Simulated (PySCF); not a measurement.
# SnP⁺ (triplet): changing the method, part 2 of 3

PySCF 2.14.0; each run moves one setting of the base script, with the edits that it forces.

## (3) TDHF (UHF)

Run 1 changes step after the SCF: nevpt2 → tddft; SCF type: ROHF → UHF; number of roots: none → 5.

File input.py:

```python
from pyscf import gto, scf, tdscf

mol = gto.M(
    atom='Sn 0 0 0; P 0 0 2.892',
    basis='x2c-svpall',
    charge=1,
    spin=2,
    verbose=4,
)
mf = scf.UHF(mol)
mf = mf.sfx2c1e()
mf.kernel()
td = tdscf.TDHF(mf)
td.nstates = 5
td.kernel()
td.analyze()
mf.dip_moment()
print('orbital energies (hartree):', [e[max(0, n-3):n+3].round(4) for e, n in zip(mf.mo_energy, mol.nelec)])
```

On the command line:

```sh
$ python input.py
```

Standard output:

```text
[... 20 set-up lines left out, the same as in an earlier log ...]
******** <class 'pyscf.x2c.sfx2c1e.sfX2C1eUHF'> ********
method = sfX2C1eUHF
[... 12 set-up lines left out, the same as in an earlier log ...]
number electrons alpha = 33  beta = 31
[... 5 set-up lines left out, the same as in an earlier log ...]
init E= -6514.07707943636
[... the frontier-level lines of each cycle are left out ...]

cycle= 1 E= -6514.33558487019  delta_E= -0.259  |g|= 0.152  |ddm|= 1.15
cycle= 2 E= -6514.3654357993  delta_E= -0.0299  |g|= 0.0553  |ddm|= 0.574
cycle= 3 E= -6514.37115476617  delta_E= -0.00572  |g|= 0.0301  |ddm|= 0.126
cycle= 4 E= -6514.37444866393  delta_E= -0.00329  |g|= 0.0186  |ddm|= 0.109
cycle= 5 E= -6514.37640260385  delta_E= -0.00195  |g|= 0.0111  |ddm|= 0.0924
cycle= 6 E= -6514.37734048303  delta_E= -0.000938  |g|= 0.00721  |ddm|= 0.0845
cycle= 7 E= -6514.37772299368  delta_E= -0.000383  |g|= 0.00657  |ddm|= 0.0443
cycle= 8 E= -6514.37853074632  delta_E= -0.000808  |g|= 0.0051  |ddm|= 0.11
cycle= 9 E= -6514.3791286918  delta_E= -0.000598  |g|= 0.00276  |ddm|= 0.213
cycle= 10 E= -6514.3790893012  delta_E= 3.94e-05  |g|= 0.00203  |ddm|= 0.0894
cycle= 11 E= -6514.37915291211  delta_E= -6.36e-05  |g|= 0.00109  |ddm|= 0.0806
cycle= 12 E= -6514.37916454383  delta_E= -1.16e-05  |g|= 9.72e-05  |ddm|= 0.022
cycle= 13 E= -6514.37916455013  delta_E= -6.3e-09  |g|= 5.5e-05  |ddm|= 0.000659
cycle= 14 E= -6514.37916456144  delta_E= -1.13e-08  |g|= 4.17e-05  |ddm|= 0.00209
cycle= 15 E= -6514.37916458213  delta_E= -2.07e-08  |g|= 3.5e-06  |ddm|= 0.000857
cycle= 16 E= -6514.37916458225  delta_E= -1.16e-10  |g|= 7.81e-07  |ddm|= 6.42e-05
Extra cycle  E= -6514.37916458225  delta_E= -4.55e-12  |g|= 4.75e-07  |ddm|= 2.26e-06
converged SCF energy = -6514.37916458225  <S^2> = 2.2224204  2S+1 = 3.1447864

******** <class 'pyscf.tdscf.uhf.TDHF'> for <class 'pyscf.x2c.sfx2c1e.sfX2C1eUHF'> ********
nstates = 5
deg_eia_thresh = 1.000e-03
wfnsym = None
conv_tol = 1e-05
eigh lindep = 1e-12
eigh level_shift = 0
eigh max_cycle = 100

Excitation energies (eV)
[0.14784861 0.14784861 2.3495771  2.3495771  2.76235868]

** Excitation energies and oscillator strengths **
Excited State   1:      0.14785 eV   8385.89 nm  f=0.0001
      33a ->   34a     -0.22737
      33a ->   35a      0.22769
      30b ->   32b      0.11661
      30b ->   33b     -0.12884
      31b ->   32b     -0.79013
      31b ->   33b      0.87299
      31b ->   44b     -0.10921
Excited State   2:      0.14785 eV   8385.89 nm  f=0.0001
      33a ->   34a      0.22769
      33a ->   35a      0.22737
      30b ->   32b     -0.12884
      30b ->   33b     -0.11661
      31b ->   32b      0.87299
      31b ->   33b      0.79013
      31b ->   43b      0.10921
Excited State   3:      2.34958 eV    527.69 nm  f=0.0038
      30a ->   34a      0.19426
      33a ->   34a      0.89881
      33a ->   35a     -0.24149
      29b ->   32b     -0.10309
      30b ->   32b     -0.14254
      31b ->   32b     -0.19254
      31b ->   34b     -0.20079
Excited State   4:      2.34958 eV    527.69 nm  f=0.0038
      30a ->   35a      0.19426
      33a ->   34a      0.24149
      33a ->   35a      0.89881
      29b ->   33b     -0.10309
      30b ->   33b     -0.14254
      31b ->   33b     -0.19254
      31b ->   35b     -0.20079
Excited State   5:      2.76236 eV    448.83 nm  f=0.0033
      33a ->   36a     -0.68094
      31b ->   36b     -0.77676

** Transition electric dipole moments (AU) **
state          X           Y           Z        Dip. S.      Osc.
  1        -0.1098      0.1401      0.0000      0.0317      0.0001
  2        -0.1401     -0.1098     -0.0000      0.0317      0.0001
  3        -0.0362      0.2542     -0.0000      0.0659      0.0038
  4         0.2542      0.0362     -0.0000      0.0659      0.0038
  5        -0.0000     -0.0000      0.2217      0.0492      0.0033

** Transition velocity dipole moments (imaginary part, AU) **
state          X           Y           Z        Dip. S.      Osc.
  1        -0.0034      0.0044      0.0000      0.0000      0.0038
  2        -0.0044     -0.0034     -0.0000      0.0000      0.0038
  3        -0.0058      0.0411      0.0000      0.0017      0.0133
  4         0.0411      0.0058      0.0000      0.0017      0.0133
  5        -0.0000     -0.0000      0.0282      0.0008      0.0052

** Transition magnetic dipole moments (imaginary part, AU) **
state          X           Y           Z
  1        -0.2625     -0.2058     -0.0000
  2         0.2058     -0.2625     -0.0000
  3        -0.8037     -0.1143      0.0000
  4        -0.1143      0.8037      0.0000
  5        -0.0000      0.0000      0.0000
Dipole moment(X, Y, Z, Debye):  0.00000, -0.00000,  1.48273
orbital energies (hartree): [array([-0.5577, -0.5577, -0.53  , -0.22  , -0.22  , -0.1329]), array([-0.8267, -0.7317, -0.4893, -0.2308, -0.2308, -0.1017])]
```

Run time: 14 s. Hardware: 1 thread, shared host.

Result: E(SCF) = -6514.379165 Eh (-0.2201 eV from the base), ⟨S²⟩ = 2.222, excitations 0.15, 0.15, 2.35, 2.35, 2.76 eV.

The absorption lines that the run found.

| excitation energy (eV) | relative intensity |
| --- | --- |
| 0.15 | 3 |
| 2.35 | 100 |
| 2.76 | 43 |

## (4) M062x (ROKS)

Run 2 changes functional: none (Hartree–Fock) → m062x; SCF type: ROHF → ROKS; step after the SCF: nevpt2 → analyze.

File input.py:

```python
from pyscf import gto, dft

mol = gto.M(
    atom='Sn 0 0 0; P 0 0 2.892',
    basis='x2c-svpall',
    charge=1,
    spin=2,
    verbose=4,
)
mf = dft.ROKS(mol, xc='m062x')
mf = mf.sfx2c1e()
mf.kernel()
mf.analyze()
print('orbital energies (hartree):', mf.mo_energy[..., max(0, mol.nelec[1]-3):mol.nelec[0]+3].round(4))
```

On the command line:

```sh
$ python input.py
```

Standard output:

```text
[... 20 set-up lines left out, the same as in an earlier log ...]
******** <class 'pyscf.x2c.sfx2c1e.sfX2C1eROKS'> ********
method = sfX2C1eROKS
[... 13 set-up lines left out, the same as in an earlier log ...]
XC library pyscf.dft.libxc version 7.0.0
    S. Lehtola, C. Steigemann, M. J.T. Oliveira, and M. A.L. Marques.,  SoftwareX 7, 1–5 (2018)
XC functionals = m062x
    Y. Zhao and D. G. Truhlar.,  Theor. Chem. Acc. 120, 215 (2008)
    Y. Zhao and D. G. Truhlar.,  Theor. Chem. Acc. 120, 215 (2008)
radial grids:
    Treutler-Ahlrichs [JCP 102, 346 (1995); DOI:10.1063/1.469408] (M4) radial grids
[... 1 set-up line left out, the same as in an earlier log ...]
becke partition: Becke, JCP 88, 2547 (1988); DOI:10.1063/1.454033
pruning grids: <function nwchem_prune>
grids dens level: 3
symmetrized grids: False
atomic radii adjust function: <function treutler_atomic_radii_adjust>
small_rho_cutoff = 0
[... 5 set-up lines left out, the same as in an earlier log ...]
tot grids = 41144
init E= -6518.09657788802
  HOMO = -0.20534005344083  LUMO = -0.101137190187055  gap/eV = 2.83550
cycle= 1 E= -6518.17024721455  delta_E= -0.0737  |g|= 0.179  |ddm|= 1.15
  HOMO = -0.368055880089569  LUMO = -0.313189214851838  gap/eV = 1.49300
cycle= 2 E= -6518.07126672346  delta_E= 0.099  |g|= 0.387  |ddm|= 0.939
  HOMO = -0.399763781697409  LUMO = -0.29485856965825  gap/eV = 2.85462
cycle= 3 E= -6518.19197882376  delta_E= -0.121  |g|= 0.0878  |ddm|= 0.697
  HOMO = -0.377690472763789  LUMO = -0.28502506970277  gap/eV = 2.52155
cycle= 4 E= -6518.19649195703  delta_E= -0.00451  |g|= 0.0293  |ddm|= 0.104
  HOMO = -0.37698832648915  LUMO = -0.281862269323101  gap/eV = 2.58851
cycle= 5 E= -6518.19749767836  delta_E= -0.00101  |g|= 0.0221  |ddm|= 0.0961
  HOMO = -0.37274079503884  LUMO = -0.286253419219642  gap/eV = 2.35344
cycle= 6 E= -6518.1978894585  delta_E= -0.000392  |g|= 0.0057  |ddm|= 0.0534
  HOMO = -0.373912572799733  LUMO = -0.284499548247014  gap/eV = 2.43305
cycle= 7 E= -6518.19795251794  delta_E= -6.31e-05  |g|= 0.00214  |ddm|= 0.0264
  HOMO = -0.373653147708949  LUMO = -0.28468062359228  gap/eV = 2.42107
cycle= 8 E= -6518.19795673073  delta_E= -4.21e-06  |g|= 0.000301  |ddm|= 0.0037
  HOMO = -0.373601581710824  LUMO = -0.28472282351212  gap/eV = 2.41851
cycle= 9 E= -6518.19795682068  delta_E= -8.99e-08  |g|= 1.31e-05  |ddm|= 0.00064
  HOMO = -0.373599489130339  LUMO = -0.284727222087616  gap/eV = 2.41834
cycle= 10 E= -6518.19795682119  delta_E= -5.13e-10  |g|= 2.33e-06  |ddm|= 8.45e-05
  HOMO = -0.373599887588329  LUMO = -0.28472549418124  gap/eV = 2.41840
Extra cycle  E= -6518.19795682119  delta_E= -5.46e-12  |g|= 3.69e-06  |ddm|= 1.15e-05
converged SCF energy = -6518.19795682119
**** SCF Summaries ****
Total Energy =                       -6518.197956821194566
Nuclear Repulsion Energy =             137.234753869294622
One-electron Energy =                -9220.463833721127230
Two-electron Energy =                 2565.031123030637445
Two-electron Coulomb Energy =         2755.266963318525541
DFT Exchange-Correlation Energy =     -190.235840287887925
HOMO-LUMO gap [eV] =                     2.418395426293636
**** MO energy ****
                Roothaan           | alpha              | beta
MO #1   energy= -1071.56861916765  | -1071.56869071648  | -1071.56854761883  occ= 2
MO #2   energy= -163.51548050168   | -163.515542407534  | -163.515418595828  occ= 2
MO #3   energy= -147.061020553649  | -147.06112343605   | -147.060917671247  occ= 2
MO #4   energy= -147.061020553647  | -147.061123436048  | -147.060917671245  occ= 2
MO #5   energy= -147.059931767187  | -147.059973016294  | -147.05989051808   occ= 2
MO #6   energy= -78.4587001387273  | -78.4638410126201  | -78.4535592648344  occ= 2
MO #7   energy= -32.3776894652138  | -32.377787945147   | -32.3775909852807  occ= 2
MO #8   energy= -26.9519364614083  | -26.9520920031321  | -26.9517809196843  occ= 2
MO #9   energy= -26.9519364613875  | -26.9520920031114  | -26.9517809196636  occ= 2
MO #10  energy= -26.9479737428077  | -26.948023194348   | -26.9479242912673  occ= 2
MO #11  energy= -18.472936105472   | -18.4730250482258  | -18.4728471627182  occ= 2
MO #12  energy= -18.4729360861847  | -18.4730250290726  | -18.4728471432968  occ= 2
MO #13  energy= -18.4696720536678  | -18.4697482107587  | -18.4695958965769  occ= 2
MO #14  energy= -18.4696720536653  | -18.4697482107562  | -18.4695958965744  occ= 2
MO #15  energy= -18.4686028788357  | -18.4686493714126  | -18.4685563862589  occ= 2
MO #16  energy= -7.10368101067429  | -7.10526422078636  | -7.10209780056219  occ= 2
MO #17  energy= -5.63687922418257  | -5.63711702489862  | -5.63664142346656  occ= 2
MO #18  energy= -5.1822193783913   | -5.19095063491824  | -5.17348812206895  occ= 2
MO #19  energy= -5.18221937838087  | -5.19095063490784  | -5.17348812205846  occ= 2
MO #20  energy= -5.18103618424002  | -5.18214397250648  | -5.1799283959736   occ= 2
MO #21  energy= -3.95048082685642  | -3.95082474135044  | -3.95013691236081  occ= 2
MO #22  energy= -3.9504808268366   | -3.95082474133062  | -3.95013691234098  occ= 2
MO #23  energy= -3.9383061317349   | -3.93840587680325  | -3.93820638666655  occ= 2
MO #24  energy= -1.43784900580777  | -1.43822884281562  | -1.43746916879994  occ= 2
MO #25  energy= -1.43784288890003  | -1.43822281717628  | -1.43746296062379  occ= 2
MO #26  energy= -1.42563751011206  | -1.42599593058682  | -1.42527908946957  occ= 2
MO #27  energy= -1.42563751010489  | -1.42599593057967  | -1.42527908946243  occ= 2
MO #28  energy= -1.42260014843636  | -1.42271513089648  | -1.42248516597625  occ= 2
MO #29  energy= -0.804640131217849 | -0.842114734505034 | -0.767165527930638 occ= 2
MO #30  energy= -0.690965321768359 | -0.698549860155479 | -0.683380783381123 occ= 2
MO #31  energy= -0.467796816273142 | -0.477802328455688 | -0.457791304090538 occ= 2
MO #32  energy= -0.373599887591978 | -0.478336048105256 | -0.268863314454373 occ= 1
MO #33  energy= -0.373599887588329 | -0.478336048102336 | -0.268863314450011 occ= 1
MO #34  energy= -0.28472549418124  | -0.28951205469706  | -0.279939386428851 occ= 0
MO #35  energy= -0.284725494160476 | -0.28951205467525  | -0.279939386409147 occ= 0
MO #36  energy= -0.208827460109833 | -0.215448345740251 | -0.202206574479412 occ= 0
MO #37  energy= -0.0462509819499686 | -0.0327736737798596 | -0.0597282901200364 occ= 0
MO #38  energy= 0.0917367704935881 | 0.0920460992058553 | 0.0914274417813057 occ= 0
MO #39  energy= 0.0917412552473296 | 0.0920504568517567 | 0.0914320536429003 occ= 0
MO #40  energy= 0.0966466737150993 | 0.0907024782316038 | 0.102590864977039  occ= 0
MO #41  energy= 0.0966466737205519 | 0.0907024782375396 | 0.102590864981975  occ= 0
MO #42  energy= 0.113270689085939  | 0.111317643246889  | 0.115223734925008  occ= 0
MO #43  energy= 0.14069714808105   | 0.145813849544975  | 0.135580446617187  occ= 0
MO #44  energy= 0.158519006025226  | 0.170786099668221  | 0.14625192059165   occ= 0
MO #45  energy= 0.158519006037632  | 0.170786099680061  | 0.146251920604533  occ= 0
MO #46  energy= 0.261168616419597  | 0.265263301277762  | 0.257073931561387  occ= 0
MO #47  energy= 0.405115770141701  | 0.388746168467801  | 0.42148541435034   occ= 0
MO #48  energy= 0.405115770155162  | 0.388746168479403  | 0.42148541436562   occ= 0
MO #49  energy= 0.432974347505096  | 0.389005941265207  | 0.476942753744981  occ= 0
MO #50  energy= 0.433013114362442  | 0.388976668241735  | 0.477049560483149  occ= 0
MO #51  energy= 0.433210105063798  | 0.416703510773084  | 0.449716699354564  occ= 0
MO #52  energy= 0.481178581742934  | 0.46405910404871   | 0.498298053089001  occ= 0
MO #53  energy= 0.481178581753027  | 0.464059104057309  | 0.498298053100502  occ= 0
MO #54  energy= 0.679750520697299  | 0.672636888367097  | 0.68686415302755   occ= 0
 ** Mulliken pop on meta-lowdin orthogonal AOs  **
 ** Mulliken pop  **
pop of  0 Sn 1s           2.00000
pop of  0 Sn 2s           2.00000
pop of  0 Sn 3s           2.00000
pop of  0 Sn 4s           2.00000
pop of  0 Sn 5s           1.94741
pop of  0 Sn 6s           0.00763
pop of  0 Sn 2px          2.00000
pop of  0 Sn 2py          2.00000
pop of  0 Sn 2pz          2.00000
pop of  0 Sn 3px          2.00000
pop of  0 Sn 3py          2.00000
pop of  0 Sn 3pz          2.00000
pop of  0 Sn 4px          1.99999
pop of  0 Sn 4py          1.99999
pop of  0 Sn 4pz          1.99998
pop of  0 Sn 5px          0.09658
pop of  0 Sn 5py          0.09658
pop of  0 Sn 5pz          0.94192
pop of  0 Sn 6px          0.00011
pop of  0 Sn 6py          0.00011
pop of  0 Sn 6pz          0.01066
pop of  0 Sn 3dxy         2.00000
pop of  0 Sn 3dyz         2.00000
pop of  0 Sn 3dz^2        1.99999
pop of  0 Sn 3dxz         2.00000
pop of  0 Sn 3dx2-y2      2.00000
pop of  0 Sn 4dxy         1.99996
pop of  0 Sn 4dyz         1.99997
pop of  0 Sn 4dz^2        1.99985
pop of  0 Sn 4dxz         1.99997
pop of  0 Sn 4dx2-y2      1.99996
pop of  0 Sn 5dxy         0.00004
pop of  0 Sn 5dyz         0.00320
pop of  0 Sn 5dz^2        0.00678
pop of  0 Sn 5dxz         0.00320
pop of  0 Sn 5dx2-y2      0.00004
pop of  1 P 1s            2.00000
pop of  1 P 2s            1.99925
pop of  1 P 3s            1.95368
pop of  1 P 4s            0.00185
pop of  1 P 2px           1.99991
pop of  1 P 2py           1.99991
pop of  1 P 2pz           1.99995
pop of  1 P 3px           0.89887
pop of  1 P 3py           0.89887
pop of  1 P 3pz           1.12526
pop of  1 P 4px           0.00003
pop of  1 P 4py           0.00003
pop of  1 P 4pz           0.00062
pop of  1 P 3dxy          0.00000
pop of  1 P 3dyz          0.00135
pop of  1 P 3dz^2         0.00519
pop of  1 P 3dxz          0.00135
pop of  1 P 3dx2-y2       0.00000
 ** Mulliken atomic charges  **
charge of    0Sn =      0.88611
charge of    1P =      0.11389
Dipole moment(X, Y, Z, Debye):  0.00000, -0.00000,  1.74536
orbital energies (hartree): [-0.8046 -0.691  -0.4678 -0.3736 -0.3736 -0.2847 -0.2847 -0.2088]
```

Run time: 6 s. Hardware: 1 thread, shared host.

Result: E(SCF) = -6518.197957 Eh, 10 cycles.

(Continued in part 3 of 3.)
